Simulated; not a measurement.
# Molecular dynamics of K3BiCl6

Input file:

```yaml
accuracy: low
crystal:
  lattice:
    - [11.603851, 5.801925, 5.801925]
    - [5.801925, 11.603851, 5.801925]
    - [5.801925, 5.801925, 11.603851]
  atoms:
    - { symbol: K, position: [0.375, 0.375, 0.375] }
    - { symbol: K, position: [0.125, 0.125, 0.125] }
    - { symbol: K, position: [0.25, 0.25, 0.25] }
    - { symbol: Bi, position: [0.0, 0.0, 0.0] }
    - { symbol: Cl, position: [0.8587654, 0.3804115, 0.3804115] }
    - { symbol: Cl, position: [0.3804115, 0.3804115, 0.8587654] }
    - { symbol: Cl, position: [0.6412346, 0.1195885, 0.1195885] }
    - { symbol: Cl, position: [0.3804115, 0.8587654, 0.3804115] }
    - { symbol: Cl, position: [0.1195885, 0.6412346, 0.1195885] }
    - { symbol: Cl, position: [0.1195885, 0.1195885, 0.6412346] }
    - { symbol: K, position: [0.875, 0.875, 0.875] }
    - { symbol: K, position: [0.625, 0.625, 0.625] }
    - { symbol: K, position: [0.75, 0.75, 0.75] }
    - { symbol: Bi, position: [0.5, 0.5, 0.5] }
    - { symbol: Cl, position: [0.3587654, 0.8804115, 0.8804115] }
    - { symbol: Cl, position: [0.8804115, 0.8804115, 0.3587654] }
    - { symbol: Cl, position: [0.1412346, 0.6195885, 0.6195885] }
    - { symbol: Cl, position: [0.8804115, 0.3587654, 0.8804115] }
    - { symbol: Cl, position: [0.6195885, 0.1412346, 0.6195885] }
    - { symbol: Cl, position: [0.6195885, 0.6195885, 0.1412346] }
basis:
  ecutwfc: 420.0
kpoints:
  mp_grid: { grid: [2, 2, 2] }
hamiltonian:
  xc: pbe
scf:
  occupations: { method: fermi_dirac, width: 0.16 }
  lower_state_search: "off"
md:
  timestep: 2
  n_steps: 260
  ensemble: nvt_nose_hoover
  temperature: 1800.0
  initial_velocities: maxwell_boltzmann
  seed: 453160
  nose_hoover: { tau: 100.0, chain_length: 5 }
```

Command:

```bash
$ dft run input.yaml --threads 4 --pin off --max-ram 10240MiB --backend cpu --events-out ev --progress --plain --runs-dir out
```

It starts from an unrelaxed structure (largest force component 0.33 eV/Å).

Output, in part (step lines):

```
md step     0: t =     0.00 fs  T =  1800.0 K  F+E_penalty+E_count = -47004.43200575 eV  E_kin = 4.420692 eV  conserved = -47000.01131379 eV  (7 SCF iters)
md step     1: t =     2.00 fs  T =  1800.4 K  F+E_penalty+E_count = -47004.43297581 eV  E_kin = 4.421654 eV  conserved = -47000.01132212 eV  (7 SCF iters)
md step     2: t =     4.00 fs  T =  1797.2 K  F+E_penalty+E_count = -47004.42517712 eV  E_kin = 4.413850 eV  conserved = -47000.01132701 eV  (7 SCF iters)
md step     3: t =     6.00 fs  T =  1790.4 K  F+E_penalty+E_count = -47004.40853132 eV  E_kin = 4.397209 eV  conserved = -47000.01132825 eV  (7 SCF iters)
md step     4: t =     8.00 fs  T =  1780.1 K  F+E_penalty+E_count = -47004.38303907 eV  E_kin = 4.371746 eV  conserved = -47000.01132483 eV  (7 SCF iters)
md step     5: t =    10.00 fs  T =  1766.2 K  F+E_penalty+E_count = -47004.34880249 eV  E_kin = 4.337585 eV  conserved = -47000.01131486 eV  (3 SCF iters)
md step     6: t =    12.00 fs  T =  1748.8 K  F+E_penalty+E_count = -47004.30605059 eV  E_kin = 4.294982 eV  conserved = -47000.01129627 eV  (3 SCF iters)
md step     7: t =    14.00 fs  T =  1728.2 K  F+E_penalty+E_count = -47004.25516550 eV  E_kin = 4.244353 eV  conserved = -47000.01126751 eV  (3 SCF iters)
[... lines left out ...]
md step   260: t =   520.00 fs  T =  2349.6 K  F+E_penalty+E_count = -47000.99592787 eV  E_kin = 5.770397 eV  conserved = -47000.01011325 eV  (8 SCF iters)
```

The steps, from the saved trajectory:

```csv
time (fs),T (K),potential energy less start (eV),conserved less start (meV/atom)
0,1800,0.000,0.00
16,1705,0.235,0.00
32,1462,0.845,0.04
48,1332,1.209,0.04
64,1346,1.263,0.00
80,1270,1.595,0.01
96,1141,2.104,0.05
112,1225,2.156,0.02
128,1421,2.022,0.02
144,1593,1.978,0.03
160,1696,2.043,0.03
176,1701,2.248,0.03
192,1650,2.514,0.05
208,1614,2.708,0.04
224,1563,2.929,0.04
240,1449,3.311,0.06
256,1402,3.547,0.06
272,1453,3.569,0.07
288,1633,3.317,0.07
304,1910,2.856,0.02
320,1941,2.997,0.01
336,1717,3.723,0.05
352,1537,4.319,0.08
368,1496,4.577,0.07
384,1456,4.852,0.06
400,1408,5.158,0.16
416,1844,4.313,0.05
432,2114,3.894,0.04
448,2109,4.086,0.09
464,2132,4.137,0.08
480,2263,3.861,0.06
496,2342,3.639,0.09
512,2358,3.494,0.08
```

All steps were run. The conserved energy stayed within 0.16 meV per atom of its start (net change 0.06 meV per atom), so the integration is sound. A run of 0.52 ps of so small a system gives no equilibrium averages. Limits of this set-up: low accuracy level.

Mean squared displacements from the first frame to the last, about the centre of mass: K 1.93 Å², Bi 0.66 Å², Cl 3.72 Å².

Last frame:

```xyz
20
Lattice="11.6039 5.8019 5.8019 5.8019 11.6039 5.8019 5.8019 5.8019 11.6039" Properties=species:S:1:pos:R:3
K 9.182 7.774 8.675
K 2.741 2.914 0.958
K 4.784 5.409 4.073
Bi 0.254 -0.742 0.366
Cl 13.799 12.376 13.119
Cl 9.212 11.958 13.482
Cl 10.239 6.817 5.388
Cl 12.262 14.888 11.943
Cl 4.473 8.700 4.331
Cl 7.291 5.486 9.540
K 19.334 19.815 20.227
K 14.704 14.566 14.904
K 18.119 17.877 16.799
Bi 11.441 12.332 11.667
Cl 14.755 17.426 18.096
Cl 18.129 15.282 14.438
Cl 9.214 14.223 9.794
Cl 17.518 12.887 19.621
Cl 11.257 9.078 12.447
Cl 11.396 11.605 8.913
```

Time of the run: 19 min on 4 threads of Intel(R) Xeon(R) Platinum 8488C (Sapphire Rapids), with other jobs on the host, peak memory 2.6 GiB.
